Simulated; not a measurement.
# IrRu (P-6m2) in the unnamed code: a series of runs

The runs below take IrRu through single point, equation of state, with HSE06.

All numbers are computed with the unnamed code; they aren't measurements. Logs are shortened: lines on timing, memory, paths and dates and some standing lists are left out, and cuts for length are marked.

## Step 1: The structure

The structure is hexagonal, space group P-6m2 (No. 187). Conventional cell: a = 2.725 Å, b = 2.725 Å, c = 4.331 Å, α = 90.00°, β = 90.00°, γ = 120.00°. Around Ir (site symmetry -6m2) lie 6 Ru at 2.68 Å and 6 Ir at 2.72 Å. Ru (site symmetry -6m2) is surrounded by 6 Ir at 2.68 Å and 6 Ru at 2.72 Å.

The cell comes from a database or a generator and needn't be the stable form of this composition.

## Step 2: Single point, HSE06, 13.09 Å³/atom (volume scaled by 0.94)

input

```
crystal:
  lattice:
    - [2.6692850454, 0.0, 0.0]
    - [-1.3346425227, 2.3116686592, 0.0]
    - [0.0, 0.0, 4.2422912537]
  atoms:
    - { symbol: Ir, position: [0.0, 0.0, 0.5] }
    - { symbol: Ru, position: [0.6666666667, 0.3333333333, 0.0] }
hamiltonian:
  xc: hse06
  pseudopotentials: { kind: paw }
kpoints:
  mp_grid: { grid: [6, 6, 4] }
scf:
  occupations: { method: fermi_dirac, width: 0.05 }
output:
  forces: true
  stress: true
  eigenvalues: true
```

Potentials or basis: unnamed-code PAW.

Output:

```text
Warning: output.stress: scf.convergence.dr2_threshold = 1e-7 eV (the SCF's general default) is looser than the 2e-10 eV advised for a printed stress (1e-10 eV for each atom of the cell: 2). What an SCF threshold leaves in a stress goes as its square root, and in the free energy as the threshold itself, and one threshold admits the most on a small cell: of the crystals measured, under no hybrid functional and no lock of the moments, on runs that ended without the residual-converged pass, on stresses that held no estimate of that error, the worst erred by over 100 MPa in a component at 1e-7 eV an atom and by under 5 at 1e-10. Set scf.convergence.dr2_threshold to 2e-10 eV or tighter. The threshold is an SCF's pass mark: one that does not reach it within its budget of iterations ends unconverged, or closes short of it on a stop that the run arms, and scf.convergence.dr2_threshold's page says what that costs each kind of run
Warning: output.stress: scf.exx.energy_threshold = 1e-6 eV is looser than the 2e-8 eV advised for a stress under a hybrid functional (1e-8 eV for each atom of the cell: 2). Every SCF of the exchange loop can meet its threshold on dr2 while the loop round them stops early: no threshold on dr2 bounds what that leaves in the stress. Set scf.exx.energy_threshold to 2e-8 eV or tighter. The threshold is the loop's pass mark: a loop that does not reach it within its budget of cycles ends unconverged, and scf.exx.energy_threshold's page has the law
GPUs: using 1 of 1 available (devices: 1).
Engine: dft, x86_64-unknown-linux-gnu
Pseudopotentials: kind: paw
Pseudopotential: Ir, paw, valence charge 17, recommended cutoff 420 eV (normal), Ir.paw
Pseudopotential: Ru, paw, valence charge 16, recommended cutoff 420 eV (normal), Ru.paw
Functional definition: HSE06
  parameter a = 0.25
  parameter omega = 0.11/bohr
  exchange = pbe_x - a*pbe_x_sr(omega) + a*exact_x_sr(omega)
  correlation = pbe_c
device memory: the entry about to start is reckoned to put 0.5 GiB on a device that reports 67.4 GiB free (of which the cap on the GPU budget leaves the run 18.0 GiB)
GPU FFT provider: cuFFT
GPU libraries: cuBLAS 13.8.2, cuFFT 12.4.0, cuSOLVER 12.3.4
Crystal: 2 atoms, lattice volume = 26.177 Å³
Basis set: ecut = 420 eV, 537 PW (Γ), exchange–correlation on 36×36×60 points (8 copies of the dense FFT grid, shifted against one another)
Bands: 21, of which v1, the nominal top of the filled ones, is band 17 counted from 1 (16 counted from 0)
Symmetry: 12 space group operations
Space group: P-6m2 (ITA 187), of the structure as read, at distance tolerance 3.0e-5 Å
k-points: 21 of 144 (time reversal used)
Non-local potential: Ir, projectors of the file, l = 0: 3, l = 1: 2, l = 2: 2, l = 3: 1
Non-local potential: Ru, projectors of the file, l = 0: 3, l = 1: 2, l = 2: 2, l = 3: 1
PAW form: soft (Blöchl's): semilocal exchange-correlation on the pseudo side does not see the compensation charge
PAW frozen core: Ir, regenerated for the run's functional, and the local potential with it (the file was generated under x = pbe(κ = 0.804, μ = 0.2195149727645171), c = pbe(β = 0.06672455060314922))
PAW frozen core: Ru, regenerated for the run's functional, and the local potential with it (the file was generated under x = pbe(κ = 0.804, μ = 0.2195149727645171), c = pbe(β = 0.06672455060314922))
PAW one-centre angular grid: Ir, 590 points (default); XC on 64 Gauss nodes
PAW one-centre angular grid: Ru, 590 points (default); XC on 64 Gauss nodes
Initial density: superposition of atomic densities (neutral atoms: chi_scale 0, normalization atom), corrected by the library's trained network
Initial wavefunctions: pseudopotential atomic-orbital guess
GPU buffer pool allocated for 9720 grid points (all kernels)
GPU transforms: local potential and band sums: pruned to the plane-wave sphere, on 18×18×30
Functional: x = pbe(κ = 0.804, μ = 0.2195149727645171), c = pbe(β = 0.06672455060314922), warm-up for x = pbe(κ = 0.804, μ = 0.2195149727645171) + 0.25 (exact − pbe) at short range (hse, ω = 0.20786987370883472 Å⁻¹), c = pbe(β = 0.06672455060314922); HSE06 as pw.x's `hse` composes it (authors' and Libxc's form: `xc: wpbeh`)
SCF iter   1: F=—  HF=-17813.723949 eV  |F-HF|=—  |Δ(HF+E_count)|=         —  Δρ=1.06e-2  dr2=2.39e-2  ethr=1.77e-3  ⟨swp⟩=6.4  Hψ=1666  notcnv=0
preconditioner: auto → none  [metal: Δε(μ)=0.009 eV  Ē_g=8.410 eV  σ=0.050 eV  W_gap=0.04  n_scr=8 (ndim 8)  ℏωp=29.9 eV  f_vac=0.000  D(μ)=4.57/eV (n_scr^D=84)  sad-step TF]
SCF iter   2: F=—  HF=-17813.723962 eV  |F-HF|=—  |Δ(HF+E_count)|=   1.28e-5  Δρ=6.57e-3  dr2=1.35e-2  ethr=7.25e-5  ⟨swp⟩=2.3  Hψ=842  notcnv=0
iter 3 solved again at ethr=7.17e-7 eV; its pass at ethr=4.08e-5 eV (dr2=2.37e-4 eV) is discarded
SCF iter   3: F=—  HF=-17813.723600 eV  |F-HF|=—  |Δ(HF+E_count)|=   3.61e-4  Δρ=7.94e-4  dr2=2.35e-4  ethr=7.17e-7  ⟨swp⟩=2.9  Hψ=1770  notcnv=0
SCF iter   4: F=—  HF=-17813.723587 eV  |F-HF|=—  |Δ(HF+E_count)|=   1.38e-5  Δρ=2.34e-4  dr2=8.50e-6  ethr=7.11e-7  ⟨swp⟩=2.2  Hψ=805  notcnv=0
SCF iter   5: F=—  HF=-17813.723585 eV  |F-HF|=—  |Δ(HF+E_count)|=   1.88e-6  Δρ=4.95e-5  dr2=3.38e-7  ethr=2.57e-8  ⟨swp⟩=3.1  Hψ=1029  notcnv=0
SCF iter   6: F=—  HF=-17813.723585 eV  |F-HF|=—  |Δ(HF+E_count)|=   6.42e-8  Δρ=8.95e-6  dr2=4.34e-9  ethr=1.02e-9  ⟨swp⟩=3.0  Hψ=956  notcnv=0
SCF iter   7: F=-17813.723585 eV  HF=-17813.723585 eV  |F-HF|=4.00e-11  |Δ(HF+E_count)|=   4.72e-9  Δρ=1.14e-6  dr2=9.37e-11  ethr=1.31e-11  ⟨swp⟩=3.4  Hψ=970  notcnv=0
SCF 1 converged in 7 iterations: F = -17813.723585 eV  dr2 = 9.37e-11
device memory: the entry about to start is reckoned to put 1.1 GiB on a device that reports 67.5 GiB free (of which the cap on the GPU budget leaves the run 18.0 GiB)
GPU FFT provider: cuFFT
GPU libraries: cuBLAS 13.8.2, cuFFT 12.4.0, cuSOLVER 12.3.4
Initial density: handed on by an earlier stage of this run
Initial wavefunctions: those handed on with the density
GPU buffer pool allocated for 9720 grid points (all kernels)
GPU transforms: local potential and band sums: pruned to the plane-wave sphere, on 18×18×30
Functional: x = pbe(κ = 0.804, μ = 0.2195149727645171) + 0.25 (exact − pbe) at short range (hse, ω = 0.20786987370883472 Å⁻¹), c = pbe(β = 0.06672455060314922); HSE06 as pw.x's `hse` composes it (authors' and Libxc's form: `xc: wpbeh`)
Exchange kernel: α = 0.2500, screened, ω = 0.2079 Å⁻¹, Wigner–Seitz truncation, v(0) = 1033.4997 eV·Å³, q-mesh 6×6×4, nearest image of the exchange supercell L = 16.02 Å, pair-density grid 12×12×20, without the augmentation charges, whose exchange is taken in its separable form by FFT convolution over the k-point mesh (sized by the pseudopotential files, 16×16×30 at the most), smooth part of the exact exchange by density-matrix convolution in up to 1.56 GiB of GPU memory as planned if the GPU has room (build and FFT work areas not counted)
Frozen-core exchange: fock
iter 1 solved again at ethr=3.81e-4 eV; its pass at ethr=1.00e-1 eV (dr2=1.26e-1 eV) is discarded
SCF iter   1: F=—  HF=-17817.055879 eV  |F-HF|=—  |Δ(HF+E_count)|=         —  Δρ=1.71e-2  dr2=1.32e-1  ethr=3.81e-4  ⟨swp⟩=2.2  Hψ=1769  notcnv=0
preconditioner: auto → none  [metal: Δε(μ)=0.022 eV  Ē_g=9.590 eV  σ=0.050 eV  W_gap=0.11  n_scr=8 (ndim 8)  ℏωp=29.9 eV  f_vac=0.000  D(μ)=3.94/eV (n_scr^D=66)]
SCF iter   2: F=—  HF=-17817.213610 eV  |F-HF|=—  |Δ(HF+E_count)|=   1.58e-1  Δρ=4.96e-2  dr2=1.60e0  ethr=3.81e-4  ⟨swp⟩=3.6  Hψ=1178  notcnv=0  recentre
SCF iter   3: F=—  HF=-17817.044998 eV  |F-HF|=—  |Δ(HF+E_count)|=   1.69e-1  Δρ=8.07e-3  dr2=2.35e-2  ethr=3.81e-4  ⟨swp⟩=3.3  Hψ=1099  notcnv=0
SCF iter   4: F=—  HF=-17817.041121 eV  |F-HF|=—  |Δ(HF+E_count)|=   3.88e-3  Δρ=1.81e-3  dr2=8.04e-4  ethr=6.86e-5  ⟨swp⟩=2.9  Hψ=919  notcnv=0
SCF iter   5: F=—  HF=-17817.041084 eV  |F-HF|=—  |Δ(HF+E_count)|=   3.69e-5  Δρ=8.92e-4  dr2=1.11e-4  ethr=1.96e-6  ⟨swp⟩=2.9  Hψ=854  notcnv=0
SCF iter   6: F=—  HF=-17817.041175 eV  |F-HF|=—  |Δ(HF+E_count)|=   9.12e-5  Δρ=3.33e-4  dr2=3.35e-5  ethr=1.37e-7  ⟨swp⟩=3.0  Hψ=990  notcnv=0
SCF iter   7: F=—  HF=-17817.041206 eV  |F-HF|=—  |Δ(HF+E_count)|=   3.13e-5  Δρ=1.93e-4  dr2=1.41e-5  ethr=4.10e-8  ⟨swp⟩=3.1  Hψ=1000  notcnv=0
SCF iter   8: F=-17817.041212 eV  HF=-17817.041213 eV  |F-HF|=8.26e-7  |Δ(HF+E_count)|=   6.52e-6  Δρ=4.40e-5  dr2=1.03e-6  ethr=2.80e-8  ⟨swp⟩=3.0  Hψ=912  notcnv=0
SCF 2 stopped early in 8 iterations: F = -17817.041212 eV  dr2 = 1.03e-6
hybrid outer 1: dexx = +5.368e-3 eV, tail = 1.40e-5 eV
GPU FFT provider: cuFFT
GPU libraries: cuBLAS 13.8.2, cuFFT 12.4.0, cuSOLVER 12.3.4
GPU buffer pool allocated for 9720 grid points (all kernels)
GPU transforms: local potential and band sums: pruned to the plane-wave sphere, on 18×18×30
Exchange kernel: α = 0.2500, screened, ω = 0.2079 Å⁻¹, Wigner–Seitz truncation, v(0) = 1033.4997 eV·Å³, q-mesh 6×6×4, nearest image of the exchange supercell L = 16.02 Å, pair-density grid 12×12×20, without the augmentation charges, whose exchange is taken in its separable form by FFT convolution over the k-point mesh (sized by the pseudopotential files, 16×16×30 at the most), smooth part of the exact exchange by density-matrix convolution in up to 1.56 GiB of GPU memory as planned if the GPU has room (build and FFT work areas not counted)
Frozen-core exchange: fock
SCF iter   1: F=—  HF=-17817.041250 eV  |F-HF|=—  |Δ(HF+E_count)|=         —  Δρ=8.23e-5  dr2=1.53e-6  ethr=2.12e-7  ⟨swp⟩=3.8  Hψ=1075  notcnv=0
preconditioner: auto → none  [metal: Δε(μ)=0.056 eV  Ē_g=9.551 eV  σ=0.050 eV  W_gap=0.27  n_scr=8 (ndim 8)  ℏωp=29.9 eV  f_vac=0.000  D(μ)=3.40/eV (n_scr^D=42)]
SCF iter   2: F=—  HF=-17817.041251 eV  |F-HF|=—  |Δ(HF+E_count)|=   9.13e-7  Δρ=1.22e-4  dr2=9.00e-6  ethr=4.13e-9  ⟨swp⟩=3.0  Hψ=960  notcnv=0
SCF iter   3: F=—  HF=-17817.041250 eV  |F-HF|=—  |Δ(HF+E_count)|=   7.83e-7  Δρ=4.71e-5  dr2=7.23e-7  ethr=4.13e-9  ⟨swp⟩=3.0  Hψ=923  notcnv=0
SCF iter   4: F=-17817.041250 eV  HF=-17817.041250 eV  |F-HF|=3.79e-9  |Δ(HF+E_count)|=   8.90e-8  Δρ=7.62e-6  dr2=6.33e-9  ethr=2.07e-9  ⟨swp⟩=2.0  Hψ=800  notcnv=0
SCF 3 converged in 4 iterations: F = -17817.041250 eV  dr2 = 6.33e-9
  Residual-converged pass: ⟨swp⟩=3.0  Hψ=1090  notcnv=0  max |occ|·‖R‖ = 2.3e-6 eV (tolerance 2.4e-6 eV)  dr2=6.40e-9  dr2_onsite=3.04e-10  max |Δocc| = 5.5e-10
hybrid outer 2: dexx = +3.866e-7 eV, tail = 2.39e-8 eV, Δε = 1.02e-3 eV (about 5.89e-5 eV left of the loop's levels)
hybrid SCF converged: 2 outer / 12 inner (+7 warm-up), last move |dexx| = 3.87e-7 eV, tail = 2.39e-8 eV
Stability not checked: this state was not tested for a lower state beside it, because the functional holds exact exchange (a hybrid, or Hartree-Fock), whose exchange loop this test does not read (fock_operator; see scf.lower_state_search)
Free energy (F): -17817.041250 eV
Frozen-core exchange: fock
Harris-Foulkes:  -17817.041250 eV  (|F-HF|=3.79e-9)
Internal energy: -17817.015089 eV  (E = F + TS)
E sigma→0 (E₀):  -17817.028170 eV
Entropy (-TS):   -0.026161 eV (-13.081 meV/atom)
Fermi energy:    26.310770 eV
--- Per-component energies (eV) ---
  E_band       = -159.488373
  E_kinetic    = 1141.872355
  E_local      = -2189.166243  (includes V_loc(G=0)·N_el)
  E_nonlocal   = 415.020418
  E_hartree    = 770.719877
  E_xc         = -367.550440
  E_vxc        = -429.440688  (∫ρ·V_xc dr)
  E_exx        = -111.929655  (= α·E_x^exact, valence–valence)
  E_paw        = -12667.594310  (= ΣΔE_a)
  E_vpaw       = -415.353656  (= ΣTr[D̂ρ^β])
  E_aug_tail   = -0.000140  (compensation charges beyond the density's cutoff)
  E_ewald      = -4805.695925
  E_core_change = -2.691022  (= ΣΔE_core)
  E_smearing   = -0.026161  (= −TS)
  E_closure    = -0.000003  (closes the sum)
  Σ components = -17817.041250   (vs F -17817.041250, Δ=0.00e0)
--- Forces (eV/Å), atoms counted from 1 ---
  atom   1  Ir    -0.00000000    -0.00000000     0.00000000
  atom   2  Ru     0.00000000     0.00000000     0.00000000
  max |Σ_I F_I| component: 5.55e-17 eV/Å
--- Stress (GPa, compression-positive) ---
       20.641826       0.000000       0.000000
        0.000000      20.641826       0.000000
        0.000000       0.000000      11.016695
  P = ⅓ Tr σ = 17.4334 GPa (174.334 kbar)
--- Band table (eV; the first three rows and the last of 21) ---
  k-point 0: bands = ["-71.0782", "-51.6134", "-26.7574", "-26.1734", "-26.1734", "-20.2442", "-19.6212", "-19.6212", "14.6621", "17.7013", "21.7451", "21.7451", "22.2638", "23.1201", "23.1201", "23.5132", "23.5132", "26.4696", "27.2954", "27.2954", "36.9518"]
  k-point 1: bands = ["-71.0782", "-51.6144", "-26.7261", "-26.1727", "-26.1727", "-20.2953", "-19.6233", "-19.6233", "15.3349", "18.0499", "21.4853", "21.4853", "21.8914", "22.5773", "22.5773", "24.3222", "24.6123", "24.6123", "27.2288", "27.2288", "39.8518"]
  k-point 2: bands = ["-71.0781", "-51.6155", "-26.6944", "-26.1720", "-26.1720", "-20.3470", "-19.6257", "-19.6257", "16.1863", "18.6527", "21.3890", "21.3890", "21.4448", "22.1417", "22.1417", "22.1968", "26.0526", "26.0526", "26.5333", "26.5333", "40.7643"]
  k-point 20: bands = ["-71.0021", "-51.4513", "-26.7948", "-26.7717", "-26.5871", "-20.3196", "-20.2890", "-20.1351", "19.2629", "19.3390", "20.1522", "20.2138", "21.4012", "22.4820", "23.7763", "24.0620", "27.1901", "27.4072", "35.3158", "35.4550", "36.0437"]
```

Run time: 23 s. Hardware: 1 × NVIDIA H100 80GB HBM3 with 2 threads of AMD EPYC 7R13 (Zen 3), shared host; peak memory 1.8 GiB.

Results:

| Property | Result |
| --- | --- |
| Free energy | -17817.0413 eV |
| Pressure | 17.4 GPa |
| Band gap on the k mesh | none (metal or under the smearing width) |

Caveat: the k mesh is coarse (spacing up to 0.45 Å⁻¹), so the values aren't converged, least of all with exact exchange; the PAW data sets come from PBE, with cores solved anew for the run's functional, which leaves a small shift of forces and pressure; the thresholds are loose for stress.

## Step 3: Single point, HSE06, 13.37 Å³/atom (volume scaled by 0.96)

Changes to input since step 2:

```diff
@@ -2,5 +2,5 @@
   lattice:
-    - [2.6692850454, 0.0, 0.0]
-    - [-1.3346425227, 2.3116686592, 0.0]
-    - [0.0, 0.0, 4.2422912537]
+    - [2.6880834467, 0.0, 0.0]
+    - [-1.3440417234, 2.3279485524, 0.0]
+    - [0.0, 0.0, 4.2721675286]
   atoms:
```

Potentials or basis: unnamed-code PAW.

Wall time 11 s (1 × NVIDIA H100 80GB HBM3 with 2 threads of AMD EPYC 7R13 (Zen 3), shared host); peak memory 1.9 GiB.

The run converged. Its results:

- Free energy: -17817.0853 eV
- Pressure: 8.1 GPa
- Band gap on the k mesh: none (metal or under the smearing width)

Caveat: the k mesh is coarse (spacing up to 0.45 Å⁻¹), so the values aren't converged, least of all with exact exchange; the PAW data sets come from PBE, with cores solved anew for the run's functional, which leaves a small shift of forces and pressure; the thresholds are loose for stress.

## Step 4: Single point, HSE06, 13.65 Å³/atom (volume scaled by 0.98)

Changes to input since step 3:

```diff
@@ -2,5 +2,5 @@
   lattice:
-    - [2.6880834467, 0.0, 0.0]
-    - [-1.3440417234, 2.3279485524, 0.0]
-    - [0.0, 0.0, 4.2721675286]
+    - [2.7066225391, 0.0, 0.0]
+    - [-1.3533112696, 2.3440038773, 0.0]
+    - [0.0, 0.0, 4.301631684]
   atoms:
```

It took 12 s on 1 × NVIDIA H100 80GB HBM3 with 2 threads of AMD EPYC 7R13 (Zen 3), shared host; peak memory 2 GiB.

Results (log left out):

```
Free energy            : -17817.0990 eV
Pressure               : -0.1 GPa
Band gap on the k mesh : none (metal or under the smearing width)
```

Caveat: the k mesh is coarse (spacing up to 0.45 Å⁻¹), so the values aren't converged, least of all with exact exchange; the PAW data sets come from PBE, with cores solved anew for the run's functional, which leaves a small shift of forces and pressure; the thresholds are loose for stress.

## Step 5: Single point, HSE06, 13.92 Å³/atom

Changes to input since step 4:

```diff
@@ -2,5 +2,5 @@
   lattice:
-    - [2.7066225391, 0.0, 0.0]
-    - [-1.3533112696, 2.3440038773, 0.0]
-    - [0.0, 0.0, 4.301631684]
+    - [2.724911084, 0.0, 0.0]
+    - [-1.362455542, 2.3598422218, 0.0]
+    - [0.0, 0.0, 4.3306976446]
   atoms:
```

Run time: 11 s. Hardware: 1 × NVIDIA H100 80GB HBM3 with 2 threads of AMD EPYC 7R13 (Zen 3), shared host; peak memory 2 GiB.

Results (log left out):

```
Free energy            : -17817.0856 eV
Pressure               : -7.4 GPa
Band gap on the k mesh : none (metal or under the smearing width)
```

Caveat: the k mesh is coarse (spacing up to 0.44 Å⁻¹), so the values aren't converged, least of all with exact exchange; the PAW data sets come from PBE, with cores solved anew for the run's functional, which leaves a small shift of forces and pressure; the thresholds are loose for stress.

## Step 6: Single point, HSE06, 14.20 Å³/atom (volume scaled by 1.02)

Changes to input since step 5:

```diff
@@ -2,5 +2,5 @@
   lattice:
-    - [2.724911084, 0.0, 0.0]
-    - [-1.362455542, 2.3598422218, 0.0]
-    - [0.0, 0.0, 4.3306976446]
+    - [2.7429573787, 0.0, 0.0]
+    - [-1.3714786893, 2.3754707714, 0.0]
+    - [0.0, 0.0, 4.3593785973]
   atoms:
```

Potentials or basis: unnamed-code PAW.

Run time: 11 s. Hardware: 1 × NVIDIA H100 80GB HBM3 with 2 threads of AMD EPYC 7R13 (Zen 3), shared host; peak memory 2.1 GiB.

Results (log left out):

```
Free energy            : -17817.0483 eV
Pressure               : -13.9 GPa
Band gap on the k mesh : none (metal or under the smearing width)
```

Caveat: the k mesh is coarse (spacing up to 0.44 Å⁻¹), so the values aren't converged, least of all with exact exchange; the PAW data sets come from PBE, with cores solved anew for the run's functional, which leaves a small shift of forces and pressure; the thresholds are loose for stress.

## Step 7: Single point, HSE06, 14.48 Å³/atom (volume scaled by 1.04)

Changes to input since step 6:

```diff
@@ -2,5 +2,5 @@
   lattice:
-    - [2.7429573787, 0.0, 0.0]
-    - [-1.3714786893, 2.3754707714, 0.0]
-    - [0.0, 0.0, 4.3593785973]
+    - [2.7607692893, 0.0, 0.0]
+    - [-1.3803846447, 2.3908963385, 0.0]
+    - [0.0, 0.0, 4.3876870437]
   atoms:
```

Run time: 12 s. Hardware: 1 × NVIDIA H100 80GB HBM3 with 2 threads of AMD EPYC 7R13 (Zen 3), shared host; peak memory 2.1 GiB.

The run converged. Its results:

| Property | Result |
| --- | --- |
| Free energy | -17816.9900 eV |
| Pressure | -19.6 GPa |
| Band gap on the k mesh | none (metal or under the smearing width) |

Caveat: the k mesh is coarse (spacing up to 0.44 Å⁻¹), so the values aren't converged, least of all with exact exchange; the PAW data sets come from PBE, with cores solved anew for the run's functional, which leaves a small shift of forces and pressure; the thresholds are loose for stress.

## Step 8: Single point, HSE06, 14.76 Å³/atom (volume scaled by 1.06)

Changes to input since step 7:

```diff
@@ -2,5 +2,5 @@
   lattice:
-    - [2.7607692893, 0.0, 0.0]
-    - [-1.3803846447, 2.3908963385, 0.0]
-    - [0.0, 0.0, 4.3876870437]
+    - [2.7783542812, 0.0, 0.0]
+    - [-1.3891771406, 2.4061253882, 0.0]
+    - [0.0, 0.0, 4.4156348485]
   atoms:
@@ -19 +19,5 @@
   eigenvalues: true
+  write_density: true
+  write_potential: true
+  elf: true
+  volumetric_format: npy
```

Run time: 13 s. Hardware: 1 × NVIDIA H100 80GB HBM3 with 2 threads of AMD EPYC 7R13 (Zen 3), shared host; peak memory 2.1 GiB.

It converged, with:

```yaml
Free_energy: -17816.9131 eV
Pressure: -24.6 GPa
Band_gap_on_the_k_mesh: none (metal or under the smearing width)
```

Caveat: the k mesh is coarse (spacing up to 0.44 Å⁻¹), so the values aren't converged, least of all with exact exchange; the PAW data sets come from PBE, with cores solved anew for the run's functional, which leaves a small shift of forces and pressure; the thresholds are loose for stress.

## Step 9: Equation of state, HSE06

Potentials or basis: unnamed-code PAW.

No new run: the results of the series are fitted here.

Results:

```
Equilibrium volume                        : 13.64 Å³/atom
Bulk modulus at fixed shape and positions : 380 GPa
Pressure derivative of the bulk modulus   : 5.0
```

Energy against volume, from the lowest point:
| volume (Å³/atom) | energy (meV/atom) |
| --- | --- |
| 13.089 | 28.85 |
| 13.367 | 6.80 |
| 13.645 | 0.00 |
| 13.924 | 6.69 |
| 14.202 | 25.31 |
| 14.481 | 54.48 |
| 14.759 | 92.93 |

Caveat: the k mesh is coarse (spacing up to 0.44 Å⁻¹), so the values aren't converged, least of all with exact exchange; the cell was scaled at fixed shape and fractional positions, which overstates the stiffness of a crystal with free parameters, most of all of layers and chains; the PAW data sets were made with another functional, which shifts forces and pressure a little. Spin-orbit coupling is left out, which matters for the levels of Ir.
